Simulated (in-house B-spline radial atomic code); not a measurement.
# Th⁴¹⁺: excited configurations

How much energy does it take to promote electrons of Th⁴¹⁺ to other shells? Each configuration is solved by itself and compared with the reference.

Program: in-house B-spline radial atomic code version 1. Level of theory: Dirac-Hartree-Fock, average of configuration, Fermi nucleus, basis-set limit. These are calculated values, not measurements, unless marked.

**1. The atom as given**

```
element       : thorium (Z = 90)
charge        : +41
electrons     : 49
configuration : [Kr] 4d10 4f3
Hamiltonian   : Dirac-Coulomb
nucleus       : Fermi, rms radius 5.785 fm
```

The outer shells:

[Kr] 4d10 4f3
```
[Kr] core
4d [↑↓][↑↓][↑↓][↑↓][↑↓]
4f [↑ ][↑ ][↑ ][  ][  ][  ][  ]
```

The boxes draw the filling by Hund's rule, which heavy ions in jj coupling don't follow; these runs average over all states of the configuration.

Settings of the run:

```ini
Z = 90
electrons = 49.0
configuration = [Kr] 4d10 4f3
hamiltonian = dirac
method = hf
spin_polarised = False
nucleus = fermi
rms_radius = 5.7848
mass_number = 232
atomic_mass = 232.038053606
speed_of_light = 137.035999084
```

The reference is known from an earlier run: -25506.234447 hartree in all. Up to eight levels, counted from the top:

| orbital | occupation | energy (eV) | <r> (bohr) |
| --- | --- | --- | --- |
| 3d5/2 | 6 | -5061.07 | 0.1430 |
| 4s1/2 | 2 | -2888.05 | 0.3161 |
| 4p1/2 | 2 | -2728.85 | 0.3129 |
| 4p3/2 | 4 | -2489.37 | 0.3406 |
| 4d3/2 | 4 | -2234.56 | 0.3314 |
| 4d5/2 | 6 | -2187.25 | 0.3395 |
| 4f5/2 | 1.28571 | -1894.91 | 0.3123 |
| 4f7/2 | 1.71429 | -1881.68 | 0.3158 |

**2. Configuration [Kr] 4d9 4f3 8s1**

Changes to the settings of step 1:

```diff
@@ -2,3 +2,3 @@
 electrons = 49.0
-configuration = [Kr] 4d10 4f3
+configuration = [Kr] 4d9 4f3 8s1
 hamiltonian = dirac
```

Results of the run (chosen fields of its result record, rounded):

```text
status: converged
scf [iteration, energy, orbital gradient]:
  - [1, -25333.1620059, 7.86]
  - [2, -25438.4733818, 1.27]
  - [3, -25442.5528217, 0.498]
  - [4, -25443.19573, 0.196]
  - [5, -25443.309288, 0.046]
  - [6, -25443.3146784, 0.000778]
  - [7, -25443.3146803, 1.34e-05]
  - [8, -25443.3146803, 1.47e-07]
energy [hartree]: {"total": -25443.3146803, "kinetic": 30958.9451685, "nuclear": -62149.8371981, "coulomb": 6119.04462297, "exact_exchange": -371.467273668}
breit [hartree]: {"gaunt": 38.17543, "retardation": -4.001191, "frequency_dependence": -0.9012002}
qed [hartree]: {"self_energy": 30.80784, "uehling": -7.427532, "wichmann_kroll": 0.3855337}
recoil [hartree]: 0.0356082
total_with_corrections [hartree]: -25386.2401962
orbitals [hartree, bohr; first row names the columns]:
  - ["name", "occ", "eps", "<r>"]
  - ["1s1/2", 2.0, -4123.6423, 0.014104]
  - ["2s1/2", 2.0, -823.64553, 0.05844]
  - ["2p1/2", 2.0, -795.01281, 0.047522]
  - ["2p3/2", 4.0, -668.68865, 0.05743]
  - ["3s1/2", 2.0, -257.01715, 0.15108]
  - ["3p1/2", 2.0, -244.161, 0.14218]
  - ["3p3/2", 4.0, -214.51448, 0.15942]
  - ["3d3/2", 4.0, -194.30027, 0.13788]
  - ["3d5/2", 6.0, -188.26185, 0.14301]
  - ["4s1/2", 2.0, -107.8834, 0.31505]
  - ["4p1/2", 2.0, -102.00698, 0.31173]
  - ["4p3/2", 4.0, -93.126638, 0.33918]
  - ["4d3/2", 3.6, -83.877347, 0.3294]
  - ["4d5/2", 5.4, -82.118795, 0.33735]
  - ["4f5/2", 1.2857, -71.425175, 0.30986]
  - ["4f7/2", 1.7143, -70.931222, 0.31328]
  - ["8s1/2", 1.0, -18.079064, 1.7468]
sum_r [bohr^k]: {"-1": 690.6775, "1": 11.40373, "2": 6.324206}
energy_minus_base [hartree]: 62.9197666
energy_minus_base_with_corrections [hartree]: 62.8752629
```

It took 0.6 s on 1 thread, shared host.

energy_minus_base is the energy less that of the reference run.

**3. [Kr] 4d9 4f3 5d1**

Changes to the settings of step 2:

```diff
@@ -2,3 +2,3 @@
 electrons = 49.0
-configuration = [Kr] 4d9 4f3 8s1
+configuration = [Kr] 4d9 4f3 5d1
 hamiltonian = dirac
```

Main fields:

```text
status: converged
scf [iteration, energy, orbital gradient]:
  - [1, -25362.316851, 7.88]
  - [2, -25465.7587313, 1.39]
  - [3, -25470.4069104, 0.535]
  - [4, -25471.1188406, 0.207]
  - [5, -25471.2388876, 0.049]
  - [6, -25471.245401, 0.00101]
  - [7, -25471.2454036, 1.26e-05]
  - [8, -25471.2454036, 3.92e-07]
energy [hartree]: {"total": -25471.2454036, "kinetic": 30985.1872567, "nuclear": -62256.1342624, "coulomb": 6171.64289758, "exact_exchange": -371.941295545}
breit [hartree]: {"gaunt": 38.1959, "retardation": -4.005556, "frequency_dependence": -0.901238}
qed [hartree]: {"self_energy": 30.79759, "uehling": -7.424971, "wichmann_kroll": 0.3854069}
recoil [hartree]: 0.03561356
total_with_corrections [hartree]: -25414.1626595
orbitals [hartree, bohr; first row names the columns]:
  - ["name", "occ", "eps", "<r>"]
  - ["1s1/2", 2.0, -4122.4162, 0.014104]
  - ["2s1/2", 2.0, -822.42106, 0.058442]
  - ["2p1/2", 2.0, -793.78669, 0.047523]
  - ["2p3/2", 4.0, -667.46854, 0.057433]
  - ["3s1/2", 2.0, -255.88664, 0.15111]
  - ["3p1/2", 2.0, -243.02588, 0.14221]
  - ["3p3/2", 4.0, -213.39595, 0.15947]
  - ["3d3/2", 4.0, -193.16357, 0.13792]
  - ["3d5/2", 6.0, -187.13013, 0.14306]
  - ["4s1/2", 2.0, -106.88817, 0.31533]
  - ["4p1/2", 2.0, -101.01511, 0.31202]
  - ["4p3/2", 4.0, -92.154289, 0.33958]
  - ["4d3/2", 3.6, -82.906092, 0.32985]
  - ["4d5/2", 5.4, -81.153336, 0.33784]
  - ["4f5/2", 1.2857, -70.430072, 0.3105]
  - ["4f7/2", 1.7143, -69.938643, 0.31394]
  - ["5d3/2", 0.4, -46.416282, 0.61909]
  - ["5d5/2", 0.6, -45.749927, 0.62899]
sum_r [bohr^k]: {"-1": 691.8585, "1": 10.29167, "2": 3.374884}
energy_minus_base [hartree]: 34.9890432
energy_minus_base_with_corrections [hartree]: 34.9527996
```

Wall time 0.56 s (1 thread, shared host).

**4. Configuration [Kr] 4d9 4f3 6p1**

Changes to the settings of step 3:

```diff
@@ -2,3 +2,3 @@
 electrons = 49.0
-configuration = [Kr] 4d9 4f3 5d1
+configuration = [Kr] 4d9 4f3 6p1
 hamiltonian = dirac
```

Main fields:

```text
status: converged
scf [iteration, energy, orbital gradient]:
  - [1, -25348.7841899, 7.85]
  - [2, -25453.3650218, 1.28]
  - [3, -25457.6279403, 0.495]
  - [4, -25458.2924692, 0.194]
  - [5, -25458.4077434, 0.0465]
  - [6, -25458.4135186, 0.000804]
  - [7, -25458.4135206, 1.15e-05]
  - [8, -25458.4135206, 1.26e-07]
energy [hartree]: {"total": -25458.4135206, "kinetic": 30974.3522981, "nuclear": -62207.023845, "coulomb": 6145.91820843, "exact_exchange": -371.660182178}
breit [hartree]: {"gaunt": 38.19852, "retardation": -4.00529, "frequency_dependence": -0.90261}
qed [hartree]: {"self_energy": 30.80183, "uehling": -7.425527, "wichmann_kroll": 0.385441}
recoil [hartree]: 0.03561354
total_with_corrections [hartree]: -25401.3255379
orbitals [hartree, bohr; first row names the columns]:
  - ["name", "occ", "eps", "<r>"]
  - ["1s1/2", 2.0, -4122.9894, 0.014104]
  - ["2s1/2", 2.0, -823.03139, 0.058441]
  - ["2p1/2", 2.0, -794.3962, 0.047522]
  - ["2p3/2", 4.0, -668.07921, 0.057431]
  - ["3s1/2", 2.0, -256.44676, 0.15109]
  - ["3p1/2", 2.0, -243.59316, 0.14219]
  - ["3p3/2", 4.0, -213.95242, 0.15944]
  - ["3d3/2", 4.0, -193.72783, 0.1379]
  - ["3d5/2", 6.0, -187.6913, 0.14303]
  - ["4s1/2", 2.0, -107.36558, 0.31516]
  - ["4p1/2", 2.0, -101.49403, 0.31182]
  - ["4p3/2", 4.0, -92.621425, 0.3393]
  - ["4d3/2", 3.6, -83.364841, 0.32958]
  - ["4d5/2", 5.4, -81.608529, 0.33754]
  - ["4f5/2", 1.2857, -70.905849, 0.31009]
  - ["4f7/2", 1.7143, -70.412793, 0.31352]
  - ["6p1/2", 0.33333, -34.297973, 0.90335]
  - ["6p3/2", 0.66667, -32.61989, 0.95073]
sum_r [bohr^k]: {"-1": 691.3128, "1": 10.59539, "2": 3.906756}
energy_minus_base [hartree]: 47.8209262
energy_minus_base_with_corrections [hartree]: 47.7899212
```

Run time: 0.61 s. Hardware: 1 thread, shared host.

Radial density 4πr²n(r) and radial functions P(r) = rR(r):

| r (bohr) | 4πr²n | 4d5/2 | 4f7/2 | 6p3/2 |
| --- | --- | --- | --- | --- |
| 0.00140 | 31.53 | 0.0001 | 0.0000 | 0.0051 |
| 0.00211 | 51.63 | 0.0003 | 0.0000 | 0.0107 |
| 0.00317 | 78.91 | 0.0009 | 0.0000 | 0.0220 |
| 0.00478 | 110.0 | 0.0028 | 0.0000 | 0.0444 |
| 0.00719 | 133.4 | 0.0088 | 0.0001 | 0.0856 |
| 0.0108 | 136.1 | 0.0259 | 0.0005 | 0.1552 |
| 0.0163 | 122.8 | 0.0737 | 0.0022 | 0.2571 |
| 0.0245 | 130.5 | 0.1917 | 0.0091 | 0.3601 |
| 0.0370 | 167.5 | 0.4467 | 0.0360 | 0.3677 |
| 0.0556 | 160.7 | 0.8566 | 0.1254 | 0.1307 |
| 0.0838 | 140.6 | 1.2163 | 0.3760 | -0.3343 |
| 0.126 | 161.6 | 0.9070 | 0.9013 | -0.4851 |
| 0.190 | 90.68 | -0.5039 | 1.6117 | 0.2330 |
| 0.286 | 85.02 | -1.8724 | 1.9073 | 0.6389 |
| 0.430 | 43.34 | -1.5278 | 1.2767 | -0.5961 |
| 0.648 | 2.667 | -0.4095 | 0.3700 | -0.3456 |
| 0.975 | 1.806 | -0.0254 | 0.0302 | 1.3279 |
| 1.47 | 0.2041 | -0.0002 | 0.0003 | 0.4844 |
| 2.21 | 0.0001855 | 0.0000 | 0.0000 | 0.0153 |
| 3.33 | 1.121e-09 | 0.0000 | 0.0000 | 0.0000 |

On the record's full grid the radial density has clear maxima near r = 0.0088, 0.045, 0.13, 0.29, 0.97 bohr.

X-ray form factor of the spherical density:

| sinθ/λ (1/Å) | f (electrons) |
| --- | --- |
| 0 | 49.000 |
| 0.1 | 48.715 |
| 0.2 | 47.891 |
| 0.3 | 46.612 |
| 0.4 | 44.989 |
| 0.6 | 41.111 |
| 0.8 | 36.821 |
| 1 | 32.426 |
| 1.4 | 24.545 |
| 1.8 | 19.210 |
| 2.5 | 14.391 |
| 4 | 8.476 |
| 6 | 4.978 |

**5. Run with [Kr] 4d9 4f3 8d1**

Changes to the settings of step 4:

```diff
@@ -2,3 +2,3 @@
 electrons = 49.0
-configuration = [Kr] 4d9 4f3 6p1
+configuration = [Kr] 4d9 4f3 8d1
 hamiltonian = dirac
```

Main fields:

```text
status: converged
scf [iteration, energy, orbital gradient]:
  - [1, -25331.1546324, 7.87]
  - [2, -25436.3218497, 1.29]
  - [3, -25440.5131748, 0.505]
  - [4, -25441.1702981, 0.198]
  - [5, -25441.2851832, 0.0467]
  - [6, -25441.2908185, 0.000826]
  - [7, -25441.2908206, 1.29e-05]
  - [8, -25441.2908206, 1.95e-07]
energy [hartree]: {"total": -25441.2908206, "kinetic": 30954.9105971, "nuclear": -62141.9292179, "coulomb": 6117.17479802, "exact_exchange": -371.446997748}
breit [hartree]: {"gaunt": 38.17186, "retardation": -4.001093, "frequency_dependence": -0.9013563}
qed [hartree]: {"self_energy": 30.79874, "uehling": -7.425304, "wichmann_kroll": 0.3854242}
recoil [hartree]: 0.03559488
total_with_corrections [hartree]: -25384.2269576
orbitals [hartree, bohr; first row names the columns]:
  - ["name", "occ", "eps", "<r>"]
  - ["1s1/2", 2.0, -4123.6929, 0.014104]
  - ["2s1/2", 2.0, -823.67772, 0.05844]
  - ["2p1/2", 2.0, -795.0503, 0.047521]
  - ["2p3/2", 4.0, -668.72446, 0.05743]
  - ["3s1/2", 2.0, -257.05061, 0.15108]
  - ["3p1/2", 2.0, -244.19773, 0.14218]
  - ["3p3/2", 4.0, -214.55191, 0.15943]
  - ["3d3/2", 4.0, -194.33762, 0.13788]
  - ["3d5/2", 6.0, -188.2994, 0.14301]
  - ["4s1/2", 2.0, -107.91888, 0.31508]
  - ["4p1/2", 2.0, -102.04642, 0.31174]
  - ["4p3/2", 4.0, -93.166209, 0.33918]
  - ["4d3/2", 3.6, -83.918525, 0.32939]
  - ["4d5/2", 5.4, -82.159991, 0.33735]
  - ["4f5/2", 1.2857, -71.465853, 0.30986]
  - ["4f7/2", 1.7143, -70.971931, 0.31329]
  - ["8d3/2", 0.4, -16.135393, 1.8871]
  - ["8d5/2", 0.6, -16.001773, 1.9034]
sum_r [bohr^k]: {"-1": 690.5895, "1": 11.55384, "2": 6.955074}
energy_minus_base [hartree]: 64.9436263
energy_minus_base_with_corrections [hartree]: 64.8885015
```

It took 0.65 s on 1 thread, shared host.

**6. [Kr] 4d10 4f2 8s1**

Changes to the settings of step 5:

```diff
@@ -2,3 +2,3 @@
 electrons = 49.0
-configuration = [Kr] 4d9 4f3 8d1
+configuration = [Kr] 4d10 4f2 8s1
 hamiltonian = dirac
```

Main fields:

```text
status: converged
scf [iteration, energy, orbital gradient]:
  - [1, -25349.2510331, 7.28]
  - [2, -25450.8320511, 1.1]
  - [3, -25454.3718526, 0.428]
  - [4, -25454.9407607, 0.169]
  - [5, -25455.0446781, 0.0349]
  - [6, -25455.0491061, 0.000616]
  - [7, -25455.0491072, 1.45e-05]
  - [8, -25455.0491072, 1.62e-07]
energy [hartree]: {"total": -25455.0491071, "kinetic": 30972.7655212, "nuclear": -62173.2924524, "coulomb": 6119.67575278, "exact_exchange": -374.197928749}
breit [hartree]: {"gaunt": 38.23593, "retardation": -4.009222, "frequency_dependence": -0.901517}
qed [hartree]: {"self_energy": 30.80877, "uehling": -7.427211, "wichmann_kroll": 0.3855174}
recoil [hartree]: 0.03563751
total_with_corrections [hartree]: -25397.9211971
orbitals [hartree, bohr; first row names the columns]:
  - ["name", "occ", "eps", "<r>"]
  - ["1s1/2", 2.0, -4123.3763, 0.014104]
  - ["2s1/2", 2.0, -823.50059, 0.058448]
  - ["2p1/2", 2.0, -794.83314, 0.047529]
  - ["2p3/2", 4.0, -668.54603, 0.057442]
  - ["3s1/2", 2.0, -257.14393, 0.1511]
  - ["3p1/2", 2.0, -244.26794, 0.14221]
  - ["3p3/2", 4.0, -214.63883, 0.15946]
  - ["3d3/2", 4.0, -194.39472, 0.13774]
  - ["3d5/2", 6.0, -188.36544, 0.14285]
  - ["4s1/2", 2.0, -108.02747, 0.3149]
  - ["4p1/2", 2.0, -102.17325, 0.31157]
  - ["4p3/2", 4.0, -93.275375, 0.33894]
  - ["4d3/2", 4.0, -83.920572, 0.32939]
  - ["4d5/2", 6.0, -82.157155, 0.33736]
  - ["4f5/2", 0.85714, -71.586424, 0.30948]
  - ["4f7/2", 1.1429, -71.089907, 0.3129]
  - ["8s1/2", 1.0, -18.082911, 1.7465]
sum_r [bohr^k]: {"-1": 690.9381, "1": 11.42222, "2": 6.337312}
energy_minus_base [hartree]: 51.1853397
energy_minus_base_with_corrections [hartree]: 51.194262
```

It took 0.59 s on 1 thread, shared host.

**7. All configurations in order**

| net move | configuration | energy above the reference (eV) | with Breit, QED, recoil (eV) | largest <r> (bohr) |
| --- | --- | --- | --- | --- |
| 4d → 5d | [Kr] 4d9 4f3 5d1 | 952.10 | 951.11 | 0.629 |
| 4d → 6p | [Kr] 4d9 4f3 6p1 | 1301.27 | 1300.43 | 0.951 |
| 4f → 8s | [Kr] 4d10 4f2 8s1 | 1392.82 | 1393.07 | 1.75 |
| 4d → 8s | [Kr] 4d9 4f3 8s1 | 1712.13 | 1710.92 | 1.75 |
| 4d → 8d | [Kr] 4d9 4f3 8d1 | 1767.21 | 1765.71 | 1.90 |

Quantum defects of the promoted electron, δ = n − ζ/√(−2ε) with ζ = 42 and ε its orbital energy in hartree:

| promotion | δ |
| --- | --- |
| 4d → 5d | 0.622 |
| 4d → 6p | 0.844 |
| 4f → 8s | 1.016 |
| 4d → 8s | 1.015 |
| 4d → 8d | 0.588 |

The energies run from 952.10 eV (4d → 5d) to 1767.21 eV (4d → 8d). Two partly filled shells share a symmetry and can mix in the average, which may lower the energy, for: 4d → 5d; 4d → 8d. These are averages over configurations, without correlation, not spectroscopic levels.
